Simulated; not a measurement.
# C5HN3: a spread of methods and bases

How do the results and run time of C5HN3 respond when the settings are drawn wide?

Method: the settings change from run to run; program: unnamed code, Gaussian basis.

### Step 1. The geometry

An earlier PBE0-D4 in a triple-zeta def2 set relaxation fixed the geometry.

SMILES `N#CC=C(C#N)C#N`, 9 atoms, charge 0, spin multiplicity 1.

Atoms are counted from 1 here; the program's logs count them from 0.

Bond lengths: N1–C2 1.152 Å, C2–C3 1.413 Å, C3–C4 1.347 Å, C3–H9 1.084 Å, C4–C5 1.426 Å, C4–C7 1.426 Å, C5–N6 1.150 Å, C7–N8 1.150 Å. Angles: N1–C2–C3 178.2°, C2–C3–C4 123.1°, C2–C3–H9 117.3°, C4–C3–H9 119.6°, C3–C4–C5 120.3°, C3–C4–C7 122.6°, C5–C4–C7 117.1°, C4–C5–N6 179.8°, C4–C7–N8 179.5°.

Coordinates:

```xyz
9

N     1.6024   -2.2450    1.1756
C     1.2793   -1.2339    0.7280
C     0.9250    0.0203    0.1824
C    -0.3307    0.3315   -0.1930
C    -0.6219    1.6174   -0.7376
N    -0.8531    2.6553   -1.1764
C    -1.4172   -0.5836   -0.0711
N    -2.2993   -1.3156    0.0237
H     1.7155    0.7536    0.0683
```

### Step 2. PBE0-DH/def2-SVPD

Set apart from the defaults: charge +1, multiplicity 2, atoms shaken by 0.15 Å, density fitting with def2-universal-jkfit, a grid of angular degree 23, high accuracy, the search for lower states set to full.

Input file in.yaml:

```yaml
crystal:
  periodic: [false, false, false]
  atoms:
    - {symbol: N, position_ang: [1.744781, -2.260922, 1.440671]}
    - {symbol: C, position_ang: [1.514097, -1.237883, 0.685980]}
    - {symbol: C, position_ang: [0.637975, 0.102152, 0.302059]}
    - {symbol: C, position_ang: [-0.361167, 0.408480, -0.318965]}
    - {symbol: C, position_ang: [-0.698563, 1.628135, -0.801862]}
    - {symbol: N, position_ang: [-0.655487, 2.705755, -1.063943]}
    - {symbol: C, position_ang: [-1.242914, -0.263489, -0.208444]}
    - {symbol: N, position_ang: [-2.426897, -1.302453, 0.258536]}
    - {symbol: H, position_ang: [1.931959, 0.995317, 0.009624]}
basis:
  gaussian: {orbitals: def2-SVPD, fitting: {mean_field: def2-universal-jkfit}, final_grid: {core_spheres: 8, valence_spheres: 7, degree: 23}}
total_charge: 1
magnetization: {spin_polarized: true, initial_magnetization: 1}
hamiltonian: {xc: {name: PBE0-DH}}
accuracy: high
scf: {lower_state_search: full}
output: {forces: true}
```

Started as:

```bash
$ dft run in.yaml --threads 4 --pin off --events-out ev --progress --plain --max-ram 10444MiB
```

Output (excerpt; [...] marks lines left out):

```text
Functional definition: PBE0-DH
  name "PBE0-DH"
  cite "Brémond & Adamo, J. Chem. Phys. 135, 024106 (2011) doi:10.1063/1.3604569"
  cite "Perdew, Burke & Ernzerhof, Phys. Rev. Lett. 77, 3865 (1996) doi:10.1103/PhysRevLett.77.3865"
[...]
624 factors; integrals over basis functions are off by at most 4.2e-1 eV
[...]
mean field -9619.02761568 eV, -353.4927448651 hartree, gradient 9.0e-8 eV, S^2 1.952352; 20 other end points of the search recorded, 0 dependent functions left out
8 core orbitals not correlated: weight in the atoms' cores, before any rotation towards them, 1.000 or more for the frozen orbitals, at most 0.000 for the correlated occupied ones
reference -9619.02761816 eV, -353.4927449563 hartree; 18, 17 occupied and 142, 143 virtual orbitals, 624 factors
second order -36.40035933 eV of doubles, -0.00000000 eV of singles
[...]
Total energy: -9623.57766308 eV, -353.6599560228 hartree
Atom 0 at     1.744781    -2.260922     1.440671 Å, force    -1.473418     8.668700    -6.549464 eV/Å
Atom 1 at     1.514097    -1.237883     0.685980 Å, force    -2.893000    -4.692577     5.618185 eV/Å
Atom 2 at     0.637975     0.102152     0.302059 Å, force    21.101439    -5.176239     6.442468 eV/Å
Atom 3 at    -0.361167     0.408480    -0.318965 Å, force     7.373612    14.526088    -7.692819 eV/Å
Atom 4 at    -0.698563     1.628135    -0.801862 Å, force     0.203170    -1.707318    -0.120874 eV/Å
Atom 5 at    -0.655487     2.705755    -1.063943 Å, force    -0.301198     6.754250    -1.886591 eV/Å
Atom 6 at    -1.242914    -0.263489    -0.208444 Å, force   -24.841725   -20.753592     5.032399 eV/Å
Atom 7 at    -2.426897    -1.302453     0.258536 Å, force     4.730617     4.251637    -2.071927 eV/Å
Atom 8 at     1.931959     0.995317     0.009624 Å, force    -3.899496    -1.870948     1.228624 eV/Å
Dipole moment:    -0.263820     0.016219    -0.198017 e Å
```

It took 67 s on 4 threads of Arm Neoverse V1, shared host; peak memory 0.81 GiB.

Largest force 32.759 eV/Å, ⟨S²⟩ 1.952. The spin excess of 1.20 shows a contaminated determinant.

### Step 3. wB97/def2-TZVP

This run has charge +1, multiplicity 2, restricted open-shell orbitals, atoms shaken by 0.03 Å, a grid of angular degree 47, relativity set to scalar.

Input file in.yaml:

```yaml
crystal:
  periodic: [false, false, false]
  atoms:
    - {symbol: N, position_ang: [1.645974, -2.217138, 1.208374]}
    - {symbol: C, position_ang: [1.289110, -1.223198, 0.749346]}
    - {symbol: C, position_ang: [0.939105, 0.009162, 0.173591]}
    - {symbol: C, position_ang: [-0.288028, 0.337215, -0.190079]}
    - {symbol: C, position_ang: [-0.618683, 1.608043, -0.733742]}
    - {symbol: N, position_ang: [-0.833004, 2.669322, -1.137876]}
    - {symbol: C, position_ang: [-1.420814, -0.584274, -0.037148]}
    - {symbol: N, position_ang: [-2.296848, -1.308251, 0.012107]}
    - {symbol: H, position_ang: [1.686069, 0.740357, 0.073454]}
basis:
  gaussian: {orbitals: def2-TZVP, final_grid: {core_spheres: 20, valence_spheres: 16, degree: 47}}
total_charge: 1
magnetization: {spin_polarized: false, initial_magnetization: 1}
hamiltonian: {xc: {name: wB97}, pseudopotentials: {relativity: scalar}}
```

Launched as before.

Output (excerpt; [...] marks lines left out):

```text
Functional definition: wB97
  name "wB97"
  cite "Chai & Head-Gordon, J. Chem. Phys. 128, 084106 (2008) doi:10.1063/1.2834918"
  cite "Becke, J. Chem. Phys. 107, 8554 (1997) doi:10.1063/1.475007"
[...]
  # The coefficients of nought are those of the uniform gas.
[...]
      + integral(e_c_pw_opposite_spin*poly(b97_u_opposite, 1, cos1, cos2, cos3, cos4))
1409 factors; their error is unknown
371 factors; integrals over basis functions are off by at most 1.6e-5 eV
[...]
mean field -9662.07553317 eV, -355.0747266541 hartree, gradient 3.9e-5 eV, S^2 0.750000; 0 other end points of the search recorded, 0 dependent functions left out
reference -9662.07552303 eV, -355.0747262813 hartree; 26, 25 occupied and 228, 229 virtual orbitals, 1409 factors
Total energy: -9662.07552303 eV, -355.0747262813 hartree
Relativity: scalar
```

Wall time 10 s (4 threads of Arm Neoverse V1, shared host); peak memory 0.66 GiB.

### Step 4. B97/STO-3G

Set apart from the defaults: atoms shaken by 0.08 Å, relativity set to none, high accuracy, the search for lower states set to off.

Input file in.yaml:

```yaml
crystal:
  periodic: [false, false, false]
  atoms:
    - {symbol: N, position_ang: [1.518054, -2.260117, 1.263595]}
    - {symbol: C, position_ang: [1.227423, -1.263005, 0.627770]}
    - {symbol: C, position_ang: [0.877033, 0.205913, 0.088587]}
    - {symbol: C, position_ang: [-0.391001, 0.429022, -0.124152]}
    - {symbol: C, position_ang: [-0.571883, 1.582733, -0.821474]}
    - {symbol: N, position_ang: [-0.757820, 2.924234, -1.175272]}
    - {symbol: C, position_ang: [-1.350677, -0.558931, -0.075225]}
    - {symbol: N, position_ang: [-2.259671, -1.419046, 0.012188]}
    - {symbol: H, position_ang: [1.709357, 0.787927, 0.100730]}
basis:
  gaussian: {orbitals: STO-3G}
hamiltonian: {xc: {name: B97}, pseudopotentials: {relativity: none}}
accuracy: high
scf: {lower_state_search: off}
```

Launched as before.

Output (excerpt; [...] marks lines left out):

```text
Functional definition: B97
  name "B97"
  cite "Becke, J. Chem. Phys. 107, 8554 (1997) doi:10.1063/1.475007"
[...]
      + integral(e_c_pw_opposite_spin*poly(b97_u_opposite, cos0, cos1, cos2))
[...]
867 factors; integrals over basis functions are off by at most 1.8e-8 eV
[...]
mean field -9538.91264758 eV, -350.5485740914 hartree, gradient 9.5e-8 eV, S^2 0.000000; 0 other end points of the search recorded, 0 dependent functions left out
reference -9538.91264869 eV, -350.5485741322 hartree; 26, 26 occupied and 15, 15 virtual orbitals, 867 factors
Total energy: -9538.91264869 eV, -350.5485741322 hartree
Checks for a lower state left out: stability, starts, cluster_reference, orbital_swaps, neighbouring_geometries, increment
```

Run time: 2.5 s. Hardware: 4 threads of Arm Neoverse V1, shared host.

### Step 5. B3LYP/pcseg-2

Set apart from the defaults: multiplicity 3, atoms shaken by 0.15 Å, D3(BJ) dispersion.

Input file in.yaml:

```yaml
crystal:
  periodic: [false, false, false]
  atoms:
    - {symbol: N, position_ang: [1.715301, -2.156556, 0.762191]}
    - {symbol: C, position_ang: [1.196177, -1.249718, 0.745068]}
    - {symbol: C, position_ang: [1.016393, -0.170516, 0.006756]}
    - {symbol: C, position_ang: [-0.392535, 0.347444, -0.111019]}
    - {symbol: C, position_ang: [-0.701833, 1.804972, -0.713997]}
    - {symbol: N, position_ang: [-0.906911, 2.612001, -1.086362]}
    - {symbol: C, position_ang: [-1.410098, -0.388768, -0.008888]}
    - {symbol: N, position_ang: [-2.450542, -1.151600, -0.024672]}
    - {symbol: H, position_ang: [1.745531, 0.843804, 0.036457]}
basis:
  gaussian: {orbitals: pcseg-2}
magnetization: {spin_polarized: true, initial_magnetization: 2}
hamiltonian: {xc: {name: B3LYP}, dispersion: d3bj}
```

The command is unchanged.

Output (excerpt; [...] marks lines left out):

```text
Functional definition: B3LYP
  name "B3LYP"
  cite "Stephens, Devlin, Chabalowski & Frisch, J. Phys. Chem. 98, 11623 (1994) doi:10.1021/j100096a001"
  cite "Becke, Phys. Rev. A 38, 3098 (1988) doi:10.1103/PhysRevA.38.3098"
  cite "Lee, Yang & Parr, Phys. Rev. B 37, 785 (1988) doi:10.1103/PhysRevB.37.785"
  cite "Vosko, Wilk & Nusair, Can. J. Phys. 58, 1200 (1980) doi:10.1139/p80-159"
[...]
1308 factors; their error is unknown
[...]
mean field -9659.79489203 eV, -354.9909146381 hartree, gradient 6.0e-5 eV, S^2 2.028995; 0 other end points of the search recorded, 0 dependent functions left out
reference -9659.79519300 eV, -354.9909256982 hartree; 27, 25 occupied and 227, 229 virtual orbitals, 1308 factors
Total energy: -9660.22981418 eV, -355.0068977321 hartree
```

Run time: 7 s. Hardware: 4 threads of Arm Neoverse V1, shared host; peak memory 0.82 GiB.

⟨S²⟩ 2.029.

### Step 6. PBE0-DH/cc-pVTZ-DK

This run has density fitting with cc-pVTZ-jkfit.

Input file in.yaml:

```yaml
crystal:
  periodic: [false, false, false]
  atoms:
    - {symbol: N, position_ang: [1.602368, -2.244972, 1.175602]}
    - {symbol: C, position_ang: [1.279302, -1.233946, 0.728046]}
    - {symbol: C, position_ang: [0.925047, 0.020302, 0.182391]}
    - {symbol: C, position_ang: [-0.330740, 0.331543, -0.192954]}
    - {symbol: C, position_ang: [-0.621879, 1.617355, -0.737556]}
    - {symbol: N, position_ang: [-0.853125, 2.655322, -1.176396]}
    - {symbol: C, position_ang: [-1.417159, -0.583566, -0.071124]}
    - {symbol: N, position_ang: [-2.299320, -1.315601, 0.023656]}
    - {symbol: H, position_ang: [1.715495, 0.753564, 0.068336]}
basis:
  gaussian: {orbitals: cc-pVTZ-DK, fitting: {mean_field: cc-pVTZ-jkfit}}
hamiltonian: {xc: {name: PBE0-DH}}
```

Same command.

Output (excerpt; [...] marks lines left out):

```text
Functional definition: PBE0-DH
  name "PBE0-DH"
  cite "Brémond & Adamo, J. Chem. Phys. 135, 024106 (2011) doi:10.1063/1.3604569"
  cite "Perdew, Burke & Ernzerhof, Phys. Rev. Lett. 77, 3865 (1996) doi:10.1103/PhysRevLett.77.3865"
[...]
662 factors; integrals over basis functions are off by at most 6.5e-1 eV
[...]
mean field -9658.51241584 eV, -354.9437845074 hartree, gradient 3.3e-6 eV, S^2 0.000000; 0 other end points of the search recorded, 0 dependent functions left out
8 core orbitals not correlated: weight in the atoms' cores, before any rotation towards them, 1.000 or more for the frozen orbitals, at most 0.000 for the correlated occupied ones
reference -9658.51243064 eV, -354.9437850511 hartree; 18, 18 occupied and 228, 228 virtual orbitals, 662 factors
second order -44.79528591 eV of doubles, -0.00000000 eV of singles
Total energy: -9664.11184138 eV, -355.1495596004 hartree
Relativity: scalar
```

It took 4.4 s on 4 threads of Arm Neoverse V1, shared host; peak memory 0.42 GiB.

### Step 7. RPA/cc-pVDZ

Set apart from the defaults: a grid of angular degree 47.

in.yaml, as its differences from that of step 6:

```diff
@@ -13,3 +13,4 @@
 basis:
-  gaussian: {orbitals: cc-pVTZ-DK, fitting: {mean_field: cc-pVTZ-jkfit}}
-hamiltonian: {xc: {name: PBE0-DH}}
+  gaussian: {orbitals: cc-pVDZ, final_grid: {core_spheres: 20, valence_spheres: 16, degree: 47}}
+hamiltonian: {xc: {name: PBE0}}
+correlation: {method: rpa}
```

Same command.

Output (excerpt; [...] marks lines left out):

```text
Functional definition: PBE0
  name "PBE0"
  cite "Adamo & Barone, J. Chem. Phys. 110, 6158 (1999) doi:10.1063/1.478522"
  cite "Perdew, Burke & Ernzerhof, Phys. Rev. Lett. 77, 3865 (1996) doi:10.1103/PhysRevLett.77.3865"
  parent pbe
[...]
1121 factors; integrals over basis functions are off by at most 8.0e-4 eV
[...]
mean field -9657.41442475 eV, -354.9034340789 hartree, gradient 3.0e-6 eV, S^2 0.000000; 0 other end points of the search recorded, 0 dependent functions left out
8 core orbitals not correlated: weight in the atoms' cores, before any rotation towards them, 1.000 or more for the frozen orbitals, at most 0.000 for the correlated occupied ones
reference -9611.07025822 eV, -353.2003173723 hartree; 18, 18 occupied and 91, 91 virtual orbitals, 1121 factors
Total energy: -9650.21313672 eV, -354.6387916251 hartree
```

Wall time 3.1 s (4 threads of Arm Neoverse V1, shared host); peak memory 0.25 GiB.

### Step 8. B2PLYP/6-31G*

Set apart from the defaults: a point charge of 1.00 e beside it.

in.yaml, as its differences from that of step 7:

```diff
@@ -13,4 +13,4 @@
 basis:
-  gaussian: {orbitals: cc-pVDZ, final_grid: {core_spheres: 20, valence_spheres: 16, degree: 47}}
-hamiltonian: {xc: {name: PBE0}}
-correlation: {method: rpa}
+  gaussian: {orbitals: "6-31G*", point_charges: [{charge: 1.00, position_ang: [5.825, -0.669, 0.811]}]}
+hamiltonian: {xc: {name: B2PLYP}}
+output: {forces: true}
```

Launched as before.

Output (excerpt; [...] marks lines left out):

```text
Functional definition: B2PLYP
  name "B2PLYP"
  cite "Grimme, J. Chem. Phys. 124, 034108 (2006) doi:10.1063/1.2148954"
  cite "Becke, Phys. Rev. A 38, 3098 (1988) doi:10.1103/PhysRevA.38.3098"
  cite "Lee, Yang & Parr, Phys. Rev. B 37, 785 (1988) doi:10.1103/PhysRevB.37.785"
[...]
1165 factors; integrals over basis functions are off by at most 9.8e-4 eV
[...]
mean field -9648.85214123 eV, -354.5887759634 hartree, gradient 7.4e-6 eV, S^2 0.000000; 0 other end points of the search recorded, 0 dependent functions left out
8 core orbitals not correlated: weight in the atoms' cores, before any rotation towards them, 1.000 or more for the frozen orbitals, at most 0.000 for the correlated occupied ones
reference -9648.85228845 eV, -354.5887813737 hartree; 18, 18 occupied and 96, 96 virtual orbitals, 1165 factors
second order -37.44044042 eV of doubles, -0.00000000 eV of singles
[...]
Total energy: -9658.96120737 eV, -354.9602772917 hartree
Atom 0 at     1.602368    -2.244972     1.175602 Å, force     0.848461    -2.027855     0.908724 eV/Å
Atom 1 at     1.279302    -1.233946     0.728046 Å, force    -0.594927     1.664258    -0.733567 eV/Å
Atom 2 at     0.925047     0.020302     0.182391 Å, force     0.346064     0.212333    -0.011712 eV/Å
Atom 3 at    -0.330740     0.331543    -0.192954 Å, force    -0.271639     0.085345    -0.085902 eV/Å
Atom 4 at    -0.621879     1.617355    -0.737556 Å, force     0.412635    -1.818547     0.774018 eV/Å
Atom 5 at    -0.853125     2.655322    -1.176396 Å, force    -0.455104     2.155123    -0.910507 eV/Å
Atom 6 at    -1.417159    -0.583566    -0.071124 Å, force     1.588021     1.298572    -0.157999 eV/Å
Atom 7 at    -2.299320    -1.315601     0.023656 Å, force    -1.845473    -1.548883     0.201152 eV/Å
Atom 8 at     1.715495     0.753564     0.068336 Å, force    -0.066460     0.075965    -0.023568 eV/Å
Dipole moment:     0.208484     0.415187    -0.100469 e Å
```

It took 5.5 s on 4 threads of Arm Neoverse V1, shared host; peak memory 0.32 GiB.

Largest force 2.418 eV/Å, dipole 2.28 D.

### Step 9. B97/6-31++G**

This run has charge +1, multiplicity 2, high accuracy.

in.yaml, as its differences from that of step 8:

```diff
@@ -13,4 +13,7 @@
 basis:
-  gaussian: {orbitals: "6-31G*", point_charges: [{charge: 1.00, position_ang: [5.825, -0.669, 0.811]}]}
-hamiltonian: {xc: {name: B2PLYP}}
+  gaussian: {orbitals: "6-31++G**"}
+total_charge: 1
+magnetization: {spin_polarized: true, initial_magnetization: 1}
+hamiltonian: {xc: {name: B97}}
+accuracy: high
 output: {forces: true}
```

Launched as before.

Output (excerpt; [...] marks lines left out):

```text
Functional definition: B97
  name "B97"
  cite "Becke, J. Chem. Phys. 107, 8554 (1997) doi:10.1063/1.475007"
[...]
      + integral(e_c_pw_opposite_spin*poly(b97_u_opposite, cos0, cos1, cos2))
3172 factors; integrals over basis functions are off by at most 2.9e-9 eV
[...]
mean field -9653.99190557 eV, -354.7776588189 hartree, gradient 3.8e-8 eV, S^2 0.765295; 0 other end points of the search recorded, 0 dependent functions left out
[...]
reference -9653.99191027 eV, -354.7776589916 hartree; 26, 25 occupied and 132, 133 virtual orbitals, 3172 factors
Total energy: -9653.99191027 eV, -354.7776589916 hartree
Atom 0 at     1.602368    -2.244972     1.175602 Å, force     0.919108    -2.878719     1.274168 eV/Å
Atom 1 at     1.279302    -1.233946     0.728046 Å, force    -1.016312     3.276254    -1.443996 eV/Å
Atom 2 at     0.925047     0.020302     0.182391 Å, force     2.973614    -1.247265     1.081151 eV/Å
Atom 3 at    -0.330740     0.331543    -0.192954 Å, force    -3.347020     0.778695    -0.981224 eV/Å
Atom 4 at    -0.621879     1.617355    -0.737556 Å, force     0.699415    -2.870512     1.225961 eV/Å
Atom 5 at    -0.853125     2.655322    -1.176396 Å, force    -0.599110     2.691109    -1.137697 eV/Å
Atom 6 at    -1.417159    -0.583566    -0.071124 Å, force     2.327970     1.948316    -0.256342 eV/Å
Atom 7 at    -2.299320    -1.315601     0.023656 Å, force    -2.233266    -1.864670     0.244253 eV/Å
Atom 8 at     1.715495     0.753564     0.068336 Å, force     0.275601     0.166791    -0.006273 eV/Å
Dipole moment:     0.594202     0.303044     0.007814 e Å
```

Wall time 36 s (4 threads of Arm Neoverse V1, shared host); peak memory 1.5 GiB.

Largest force 3.722 eV/Å, ⟨S²⟩ 0.765.

### Step 10. B2PLYP/def2-mTZVPP

Options: a grid of angular degree 11, relativity set to none, high accuracy.

in.yaml, as its differences from that of step 9:

```diff
@@ -13,6 +13,4 @@
 basis:
-  gaussian: {orbitals: "6-31++G**"}
-total_charge: 1
-magnetization: {spin_polarized: true, initial_magnetization: 1}
-hamiltonian: {xc: {name: B97}}
+  gaussian: {orbitals: def2-mTZVPP, final_grid: {core_spheres: 5, valence_spheres: 4, degree: 11}}
+hamiltonian: {xc: {name: B2PLYP}, pseudopotentials: {relativity: none}}
 accuracy: high
```

Launched as before.

Output (excerpt; [...] marks lines left out):

```text
Functional definition: B2PLYP
  name "B2PLYP"
  cite "Grimme, J. Chem. Phys. 124, 034108 (2006) doi:10.1063/1.2148954"
  cite "Becke, Phys. Rev. A 38, 3098 (1988) doi:10.1103/PhysRevA.38.3098"
  cite "Lee, Yang & Parr, Phys. Rev. B 37, 785 (1988) doi:10.1103/PhysRevB.37.785"
[...]
3373 factors; integrals over basis functions are off by at most 2.2e-8 eV
[...]
mean field -9652.15835466 eV, -354.7102770659 hartree, gradient 6.0e-8 eV, S^2 0.000000; 0 other end points of the search recorded, 0 dependent functions left out
8 core orbitals not correlated: weight in the atoms' cores, before any rotation towards them, 1.000 or more for the frozen orbitals, at most 0.000 for the correlated occupied ones
reference -9652.15838167 eV, -354.7102780585 hartree; 18, 18 occupied and 146, 146 virtual orbitals, 3373 factors
second order -39.99037630 eV of doubles, -0.00000000 eV of singles
[...]
Total energy: -9662.95578327 eV, -355.1070752486 hartree
Atom 0 at     1.602368    -2.244972     1.175602 Å, force     0.316920    -0.970971     0.431177 eV/Å
Atom 1 at     1.279302    -1.233946     0.728046 Å, force    -0.263672     0.744854    -0.334953 eV/Å
Atom 2 at     0.925047     0.020302     0.182391 Å, force     0.262879     0.215886    -0.027407 eV/Å
Atom 3 at    -0.330740     0.331543    -0.192954 Å, force    -0.048204    -0.009029    -0.006501 eV/Å
Atom 4 at    -0.621879     1.617355    -0.737556 Å, force     0.177908    -0.827418     0.348551 eV/Å
Atom 5 at    -0.853125     2.655322    -1.176396 Å, force    -0.224563     1.009834    -0.426883 eV/Å
Atom 6 at    -1.417159    -0.583566    -0.071124 Å, force     0.731535     0.596369    -0.074577 eV/Å
Atom 7 at    -2.299320    -1.315601     0.023656 Å, force    -0.886765    -0.717342     0.088280 eV/Å
Atom 8 at     1.715495     0.753564     0.068336 Å, force    -0.066039    -0.042183     0.002312 eV/Å
Dipole moment:     0.508897     0.344959    -0.025514 e Å
```

Run time: 16 s. Hardware: 4 threads of Arm Neoverse V1, shared host; peak memory 0.9 GiB.

Largest force 1.144 eV/Å, dipole 2.96 D.

### Step 11. The runs in one table

```
             level  charge  multiplicity               geometry  functions  energy (eV)   time
 PBE0-DH/def2-SVPD       1             2                 shaken        168    -9623.578   67 s
    wB97/def2-TZVP       1             2                 shaken        254    -9662.076   10 s
        B97/STO-3G       0             1                 shaken         41    -9538.913  2.5 s
     B3LYP/pcseg-2       0             3                 shaken        254    -9660.230    7 s
PBE0-DH/cc-pVTZ-DK       0             1                relaxed        254    -9664.112  4.4 s
       RPA/cc-pVDZ       0             1                relaxed        117    -9650.213  3.1 s
     B2PLYP/6-31G*       0             1  relaxed, point charge        122    -9658.961  5.5 s
     B97/6-31++G**       1             2                relaxed        158    -9653.992   36 s
B2PLYP/def2-mTZVPP       0             1                relaxed        172    -9662.956   16 s
```

### Step 12. Outcome

| quantity | value |
| --- | --- |
| runs | 9 |
| quickest | B97/STO-3G, 2.5 s |
| slowest | PBE0-DH/def2-SVPD, 67 s |
| spread of total energies, same state and geometry | 13.9 eV |

What this shows: PBE0-DH/def2-SVPD took 27 times as long as B97/STO-3G. The jobs differ in tasks and options as well as level. At the PBE0-D4/def2-TZVP geometry and in the same state, runs without warnings or point charges leave forces up to 1.14 eV/Å (B2PLYP/def2-mTZVPP).
